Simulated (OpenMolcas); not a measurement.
# Bi⁺: CASSCF and CASPT2 terms and fine-structure levels

Wanted: the level scheme of Bi⁺ from active-space wave functions, then second-order correlation under several settings.

Method: state-averaged CASSCF and CASPT2, spin-orbit coupling by RASSI with atomic mean-field integrals. Code: OpenMolcas 26.06.

## (1) The system

```
Species                           : Bi⁺ (bismuth, Z = 83, 82 electrons)
Basis                             : ANO-RCC-VDZ [7s6p3d1f], 47 functions
Scalar Hamiltonian                : DKH3, point nucleus
Inactive shells                   : 1s 2s 2p 3s 3p 3d 4s 4p 4d 4f 5s 5p 5d
Active space                      : 4 electrons in 4 orbitals (6s 6p)
Some configurations of this space : 6p⁴, 6s 6p³, 6s² 6p²
Orbitals                          : optimised for each spin and parity, averaged over the low roots
```

The outer shells:

6p4
```
6p [↑↓][↑ ][↑ ]
```

6s 6p3
```
6s [↑ ]
6p [↑ ][↑ ][↑ ]
```

6s2 6p2
```
6s [↑↓]
6p [↑ ][↑ ][  ]
```

Each step is its own input file, run in one work folder so that later steps find the files of earlier ones. Labels, J, g values, rates, χT and fits are worked out afterwards by a script from the matrices that RASSI stores.

## (2) GATEWAY and SEWARD: basis and integrals

The input, a.inp:

```
&GATEWAY
Coord
1

Bi 0.0 0.0 0.0
Basis=ANO-RCC-VDZ
Group=XYZ
NoMove
AngMom=0.0 0.0 0.0
AMFI
&SEWARD
Relativistic=R03O02
```

Command:

```
OMP_NUM_THREADS=1 MOLCAS_MEM=2252 MOLCAS_PROJECT=a pymolcas a.inp > a.log
```

Log:

```text
Basis set label: BI.ANO-RCC...7S6P3D1F.

      Electronic valence basis set:
      ------------------
      Associated Effective Charge  83.000000 au
      Associated Actual Charge     83.000000 au
      Nuclear Model: Point charge

      Shell  nPrim  nBasis  Cartesian Spherical Contaminant
         s      25       7        X
         p      22       6        X
         d      16       3                 X
         f      12       1                 X
Relativistic=R03O02
                  Relativistic Douglas-Kroll-Hess integrals:
                    - DKH order of Hamiltonian: 3
                    - DKH order of Properties : 2
```

## (3) CASSCF: triplets of even parity, 3 roots

The input, a.inp:

```
&RASSCF
FileOrb=start.orb
Symmetry=1
Spin=3
nActEl=4 0 0
Inactive=20 19
Ras2=1 3
CIRoot=3 3 1
SDav=6
CIMx=300
Iter=120 100
PrWF=0.3
OrbListing=Nothing
MaxOrb=0
Atom
>>> COPY $Project.JobIph JOB001
```

start.orb holds the contracted functions of the basis, ordered by shell, or the orbitals of the step before.

Log, shortened:

```text
[...]
      Number of active orbitals                  4
[...]
      Spin quantum number                      1.0
[...]
      Active orbitals                            1   3
[...]
      Number of CSFs                             6
      Number of root(s) required                 3
[...]
      Convergence after  5 iterations
[...]
      Natural orbitals and occupation numbers for root  1
      sym 1:   1.986040
      sym 2:   1.000000   1.000000   0.013960
      Natural orbitals and occupation numbers for root  2
      sym 1:   1.986040
      sym 2:   0.013960   1.000000   1.000000
      Natural orbitals and occupation numbers for root  3
      sym 1:   1.986040
      sym 2:   1.000000   0.013960   1.000000
::    RASSCF root number  1 Total energy: -21536.65786090
::    RASSCF root number  2 Total energy: -21536.65786090
::    RASSCF root number  3 Total energy: -21536.65786090
```

## (4) CASSCF: singlets of even parity, 6 roots

The input, a.inp:

```
&RASSCF
FileOrb=start.orb
Symmetry=1
Spin=1
nActEl=4 0 0
Inactive=20 19
Ras2=1 3
CIRoot=6 6 1
SDav=12
CIMx=300
Iter=120 100
PrWF=0.3
OrbListing=Nothing
MaxOrb=0
Atom
>>> COPY $Project.JobIph JOB002
```

Log, shortened:

```text
[...]
      Number of active orbitals                  4
[...]
      Spin quantum number                      0.0
[...]
      Active orbitals                            1   3
[...]
      Number of CSFs                            12
      Number of root(s) required                 6
[...]
      Convergence after  5 iterations
[...]
      Natural orbitals and occupation numbers for root  1
      sym 1:   1.986449
      sym 2:   0.343313   1.328815   0.341423
      Natural orbitals and occupation numbers for root  2
      sym 1:   1.986449
      sym 2:   0.996242   1.003744   0.013565
      Natural orbitals and occupation numbers for root  3
      sym 1:   1.986449
      sym 2:   0.013578   0.994878   1.005096
::    RASSCF root number  1 Total energy: -21536.61750864
::    RASSCF root number  2 Total energy: -21536.61750864
::    RASSCF root number  3 Total energy: -21536.61750864
::    RASSCF root number  4 Total energy: -21536.61750864
::    RASSCF root number  5 Total energy: -21536.61750864
::    RASSCF root number  6 Total energy: -21536.57466195
```

## (5) CASSCF: quintets of odd parity, 1 root

The input, a.inp:

```
&RASSCF
FileOrb=start.orb
Symmetry=2
Spin=5
nActEl=4 0 0
Inactive=20 19
Ras2=1 3
CIRoot=1 1 1
SDav=1
CIMx=300
Iter=120 100
PrWF=0.3
OrbListing=Nothing
MaxOrb=0
Atom
>>> COPY $Project.JobIph JOB003
```

Command:

```
OMP_NUM_THREADS=1 MOLCAS_MEM=2252 MOLCAS_PROJECT=a pymolcas a.inp > a.log
```

Log, shortened:

```text
[...]
      Number of active orbitals                  4
[...]
      Spin quantum number                      2.0
[...]
      Active orbitals                            1   3
[...]
      Number of CSFs                             1
      Number of root(s) required                 1
[...]
      Convergence after  5 iterations
[...]
      Natural orbitals and occupation numbers for root  1
      sym 1:   1.000000
      sym 2:   1.000000   1.000000   1.000000
::    RASSCF root number  1 Total energy: -21536.41364884
```

## (6) Reference wave functions, triplets of odd parity, 9 roots

The input, a.inp:

```
&RASSCF
FileOrb=start.orb
Symmetry=2
Spin=3
nActEl=4 0 0
Inactive=20 19
Ras2=1 3
CIRoot=9 9 1
SDav=9
CIMx=300
Iter=120 100
PrWF=0.3
OrbListing=Nothing
MaxOrb=0
Atom
>>> COPY $Project.JobIph JOB004
```

Log, shortened:

```text
[...]
      Number of active orbitals                  4
[...]
      Spin quantum number                      1.0
[...]
      Active orbitals                            1   3
[...]
      Number of CSFs                             9
      Number of root(s) required                 9
[...]
      Convergence after  5 iterations
[...]
      Natural orbitals and occupation numbers for root  1
      sym 1:   1.000000
      sym 2:   1.000000   1.000000   1.000000
      Natural orbitals and occupation numbers for root  2
      sym 1:   1.000000
      sym 2:   1.000000   1.000000   1.000000
      Natural orbitals and occupation numbers for root  3
      sym 1:   1.000000
      sym 2:   1.000000   1.000000   1.000000
::    RASSCF root number  1 Total energy: -21536.27666770
::    RASSCF root number  2 Total energy: -21536.27666770
[...]
::    RASSCF root number  6 Total energy: -21536.23593809
::    RASSCF root number  7 Total energy: -21536.23593809
::    RASSCF root number  8 Total energy: -21536.23593809
::    RASSCF root number  9 Total energy: -21536.11929305
```

## (7) CASSCF: singlets of odd parity, 8 roots

The input, a.inp:

```
&RASSCF
FileOrb=start.orb
Symmetry=2
Spin=1
nActEl=4 0 0
Inactive=20 19
Ras2=1 3
CIRoot=8 8 1
SDav=8
CIMx=300
Iter=120 100
PrWF=0.3
OrbListing=Nothing
MaxOrb=0
Atom
>>> COPY $Project.JobIph JOB005
```

Log, shortened:

```text
[...]
      Number of active orbitals                  4
[...]
      Spin quantum number                      0.0
[...]
      Active orbitals                            1   3
[...]
      Number of CSFs                             8
      Number of root(s) required                 8
[...]
      Convergence after  7 iterations
[...]
      Natural orbitals and occupation numbers for root  1
      sym 1:   1.000000
      sym 2:   1.000000   1.000000   1.000000
      Natural orbitals and occupation numbers for root  2
      sym 1:   1.000000
      sym 2:   1.000000   1.000000   1.000000
      Natural orbitals and occupation numbers for root  3
      sym 1:   1.000000
      sym 2:   1.000000   1.000000   1.000000
::    RASSCF root number  1 Total energy: -21536.13365068
::    RASSCF root number  2 Total energy: -21536.13365068
[...]
::    RASSCF root number  5 Total energy: -21536.13365068
::    RASSCF root number  6 Total energy: -21536.09402753
::    RASSCF root number  7 Total energy: -21536.09402753
::    RASSCF root number  8 Total energy: -21536.09402753
```

## (8) State interaction with spin-orbit coupling

The input, a.inp:

```
&RASSI
NrOfJobIphs=5 3 6 1 9 8
1 2 3
1 2 3 4 5 6
1
1 2 3 4 5 6 7 8 9
1 2 3 4 5 6 7 8
IphNames
JOB001
JOB002
JOB003
JOB004
JOB005
EJob
SpinOrbit
DIPRint=1.0
SOCoupling=1000.0
Subsets=2
MEES
Property=10
'ANGMOM' 1 'ANGMOM' 2 'ANGMOM' 3 'MLTPL  1' 1 'MLTPL  1' 2 'MLTPL  1' 3
'AMFI' 1 'AMFI' 2 'AMFI' 3 'MLTPL  2' 6
SOProperty=3
'ANGMOM' 1 'ANGMOM' 2 'ANGMOM' 3
```

Log:

```text
SPIN-FREE ENERGIES:
  (Shifted by EMIN (a.u.) =     -21536.6578609043)

 SF State       Relative EMIN(au)   Rel lowest level(eV)    D:o, cm**(-1)      L_eff

     1             0.0000000000        0.0000000000              0.0000         1.0
     2             0.0000000000        0.0000000000              0.0000         1.0
     3             0.0000000007        0.0000000188              0.0002         1.0
     4             0.0403522626        1.0980410045           8856.2980         2.0
     5             0.0403522626        1.0980410045           8856.2980         2.0
     6             0.0403522626        1.0980410045           8856.2980         2.0
     7             0.0403522635        1.0980410283           8856.2982         2.0
     8             0.0403522635        1.0980410283           8856.2982         2.0
     9             0.0831989576        2.2639589711          18260.0606         0.0
    10             0.2442120638        6.6453487952          53598.3527         0.0
    11             0.3811932040       10.3727955074          83662.2379         2.0
    12             0.3811932040       10.3727955074          83662.2379         2.0
    13             0.3811932040       10.3727955074          83662.2379         2.0
    14             0.3811932040       10.3727955074          83662.2379         2.0
    15             0.3811932040       10.3727955074          83662.2379         2.0
    16             0.4219228115       11.4811045896          92601.3535         1.0
    17             0.4219228115       11.4811045896          92601.3535         1.0
    18             0.4219228115       11.4811045896          92601.3535         1.0
    20             0.5242102286       14.2644870057         115050.8467         2.0
    21             0.5242102286       14.2644870057         115050.8467         2.0
    22             0.5242102286       14.2644870057         115050.8467         2.0
    23             0.5242102286       14.2644870057         115050.8467         2.0
    24             0.5242102286       14.2644870057         115050.8467         2.0
    19             0.5385678539       14.6551778930         118201.9812         0.0
    25             0.5638333774       15.3426878110         123747.1227         1.0
    26             0.5638333774       15.3426878110         123747.1227         1.0
    27             0.5638333774       15.3426878110         123747.1227         1.0
     Dipole printing threshold changed to   1.00000000E+00

++ Dipole transition strengths (spin-free states):
   -----------------------------------------------
     for osc. strength at least  1.00000000E+00

  ( Max oscillator strength is only   0.70227682614891840      )
--
Eigenvalues of complex Hamiltonian:
   -----------------------------------
  (Shifted by EMIN (a.u.) =     -21536.6578609043)

 SO State       Relative EMIN(au)   Rel lowest level(eV)    D:o, cm**(-1)     J-value

     1            -0.0816478528        0.0000000000              0.0000         0.0
     2            -0.0253663966        1.5314964428          12352.3518         0.6
     3            -0.0253663964        1.5314964486          12352.3519         1.0
     4            -0.0253663964        1.5314964486          12352.3519         0.6
     5            -0.0032345660        2.1337342344          17209.7272         1.8
     6            -0.0032345660        2.1337342335          17209.7272         1.8
     7            -0.0032345660        2.1337342344          17209.7272         1.0
     8            -0.0032345660        2.1337342335          17209.7272         1.8
     9            -0.0032345659        2.1337342378          17209.7272         1.3
    10             0.0689532257        4.0980641180          33053.1162         1.6
    11             0.0689532257        4.0980641180          33053.1162         1.3
    12             0.0689532258        4.0980641189          33053.1162         1.3
    13             0.0689532262        4.0980641296          33053.1163         1.8
    14             0.0689532262        4.0980641296          33053.1163         1.8
    15             0.1141140172        5.3269518582          42964.7643         0.0
    16             0.2283155249        8.4345331921          68029.0981         1.8
    17             0.2283155249        8.4345331921          68029.0981         1.8
    18             0.2283155249        8.4345331932          68029.0981         1.8
    19             0.2283155249        8.4345331936          68029.0981         1.3
    20             0.2283155249        8.4345331932          68029.0981         1.0
    21             0.3528232326       11.8225605192          95355.3813         0.6
    22             0.3528232332       11.8225605347          95355.3814         0.9
    23             0.3528232332       11.8225605348          95355.3814         0.7
    24             0.3573128304       11.9447286971          96340.7341         1.3
    25             0.3573128305       11.9447287018          96340.7342         1.0
    26             0.3573128305       11.9447287017          96340.7342         1.8
    27             0.3573128311       11.9447287158          96340.7343         1.8
    28             0.3573128311       11.9447287158          96340.7343         1.8
    29             0.3811932040       12.5945467666         101581.8703         1.5
    30             0.3811932040       12.5945467666         101581.8703         2.4
    31             0.3811932040       12.5945467666         101581.8703         2.6
    32             0.3811932040       12.5945467666         101581.8703         2.7
    33             0.3811932040       12.5945467666         101581.8703         1.5
    34             0.3811932040       12.5945467666         101581.8703         2.8
    35             0.3811932040       12.5945467666         101581.8703         2.8
    36             0.4219228115       13.7028558488         110520.9859         0.0
    37             0.4328307797       13.9996767850         112915.0082         1.0
    38             0.4328307797       13.9996767850         112915.0082         0.6
    39             0.4328307803       13.9996768002         112915.0083         0.6
    40             0.4487832398       14.4337653370         116416.1685         1.8
    41             0.4487832398       14.4337653370         116416.1685         1.8
Weights of the five most important spin-orbit-free states for each spin-orbit state.

 SO State  Total energy (au)           Spin-free states, spin, and weights
 -------------------------------------------------------------------------------------------------------
    1        -0.081648       1 1.0  0.2807    2 1.0  0.2807    3 1.0  0.2807    9 0.0  0.1579    4 0.0  0.0000
    2        -0.025366       1 1.0  0.5000    2 1.0  0.5000    3 1.0  0.0000    7 0.0  0.0000    6 0.0  0.0000
    3        -0.025366       3 1.0  0.5000    2 1.0  0.4707    1 1.0  0.0293    5 0.0  0.0000    6 0.0  0.0000
    4        -0.025366       3 1.0  0.5000    1 1.0  0.4707    2 1.0  0.0293    6 0.0  0.0000    5 0.0  0.0000
    5        -0.003235       3 1.0  0.3013    1 1.0  0.2995    6 0.0  0.2294    5 0.0  0.1658    2 1.0  0.0031
    6        -0.003235       2 1.0  0.3018    1 1.0  0.3007    7 0.0  0.2002    8 0.0  0.1939    6 0.0  0.0016
    7        -0.003235       3 1.0  0.3006    2 1.0  0.2994    5 0.0  0.2298    6 0.0  0.1645    1 1.0  0.0037
    8        -0.003235       2 1.0  0.3020    1 1.0  0.3012    8 0.0  0.2001    7 0.0  0.1953    6 0.0  0.0007
    9        -0.003235       3 1.0  0.4025    4 0.0  0.3962    1 1.0  0.1012    2 1.0  0.1001    8 0.0  0.0000
   10         0.068953       6 0.0  0.6037    3 1.0  0.1981    1 1.0  0.1079    2 1.0  0.0902    5 0.0  0.0001
   11         0.068953       5 0.0  0.6037    3 1.0  0.1981    2 1.0  0.1079    1 1.0  0.0902    6 0.0  0.0001
   12         0.068953       4 0.0  0.6038    3 1.0  0.2641    2 1.0  0.0663    1 1.0  0.0658    5 0.0  0.0000
```

These steps took 14 s in all on 1 thread of Arm Neoverse V1, shared host.

The roots that group into whole terms:

| configuration | term | E (eV) |
| --- | --- | --- |
| 6s² 6p² | ³P | 0.0000 |
| 6s² 6p² | ¹D | 1.0980 |
| 6s² 6p² | ¹S | 2.2640 |
| 6s 6p³ | ⁵S° | 6.6453 |
| 6s 6p³ | ³D° | 10.3728 |
| 6s 6p³ | ³P° | 11.4811 |
| 6s 6p³ | ¹D° | 14.2645 |
| 6s 6p³ | ³S° | 14.6552 |
| 6s 6p³ | ¹P° | 15.3427 |

Fine-structure levels, from the RASSI matrices grouped by J:

```tsv
Configuration	Term	J	E (eV)	g	Leading %	Second
6s² 6p²	³P	0	0.0000		84	16 ¹S
6s² 6p²	³P	1	1.5315	1.501	100	
6s² 6p²	³P	2	2.1337	1.303	60	40 ¹D
6s² 6p²	¹D	2	4.0981	1.199	60	40 ³P
6s² 6p²	¹S	0	5.3270		84	16 ³P
6s 6p³	⁵S°	2	8.4345	1.954	91	8 ³P°
6s 6p³	³D°	1	11.8226	0.752	73	21 ³P°
6s 6p³	³D°	2	11.9447	1.275	73	21 ³P°
6s 6p³	³D°	3	12.5945	1.334	100	
6s 6p³	³P°	0	13.7029		100	
6s 6p³	³P°	1	13.9997	1.301	73	22 ³D°
6s 6p³	³P°	2	14.4338	1.375	59	25 ³D°
6s 6p³	³S°	1	16.3112	1.642	63	31 ¹P°
```

The table of levels holds 13 of 15 computed; the rest, higher up, is left out.

Transitions at CASSCF energies (vacuum wavelengths; branching counts decays inside the model space alone):

```csv
upper,lower,type,λ (nm),A (s-1),branching %
6s 6p³ ³S°₁,6s² 6p² ³P₀,E1,76.01,1.71e+09,10.2
6s 6p³ ³S°₁,6s² 6p² ³P₁,E1,83.89,3.96e+09,23.6
6s 6p³ ³S°₁,6s² 6p² ³P₂,E1,87.45,1.07e+10,63.6
6s 6p³ ³P°₁,6s² 6p² ³P₀,E1,88.56,3.90e+08,9.2
6s 6p³ ³P°₁,6s² 6p² ³P₁,E1,99.44,3.27e+09,77.4
6s 6p³ ³P°₂,6s² 6p² ³P₂,E1,100.8,4.08e+09,98.7
6s 6p³ ³S°₁,6s² 6p² ¹D₂,E1,101.5,8.12e+07,0.5
6s 6p³ ³P°₀,6s² 6p² ³P₁,E1,101.9,3.92e+09,100.0
6s 6p³ ³P°₁,6s² 6p² ³P₂,E1,104.5,4.69e+08,11.1
6s 6p³ ³D°₁,6s² 6p² ³P₀,E1,104.9,2.73e+09,95.0
6s 6p³ ³S°₁,6s² 6p² ¹S₀,E1,112.9,3.67e+08,2.2
6s 6p³ ³D°₃,6s² 6p² ³P₂,E1,118.5,1.08e+09,74.0
6s 6p³ ³D°₂,6s² 6p² ³P₁,E1,119.1,1.81e+09,98.1
6s 6p³ ³P°₂,6s² 6p² ¹D₂,E1,120,5.39e+07,1.3
6s 6p³ ³D°₁,6s² 6p² ³P₁,E1,120.5,3.66e+07,1.3
6s 6p³ ³P°₁,6s² 6p² ¹D₂,E1,125.2,3.66e+07,0.9
6s 6p³ ³D°₂,6s² 6p² ³P₂,E1,126.4,2.81e+07,1.5
6s 6p³ ³D°₁,6s² 6p² ³P₂,E1,128,4.03e+07,1.4
6s 6p³ ³P°₁,6s² 6p² ¹S₀,E1,143,5.92e+07,1.4
6s 6p³ ³D°₃,6s² 6p² ¹D₂,E1,145.9,3.79e+08,26.0
6s 6p³ ³D°₁,6s² 6p² ¹D₂,E1,160.5,4.87e+07,1.7
6s 6p³ ⁵S°₂,6s² 6p² ³P₁,E1,179.6,2.97e+07,56.9
```

(Part 1 of 4 ends here.)
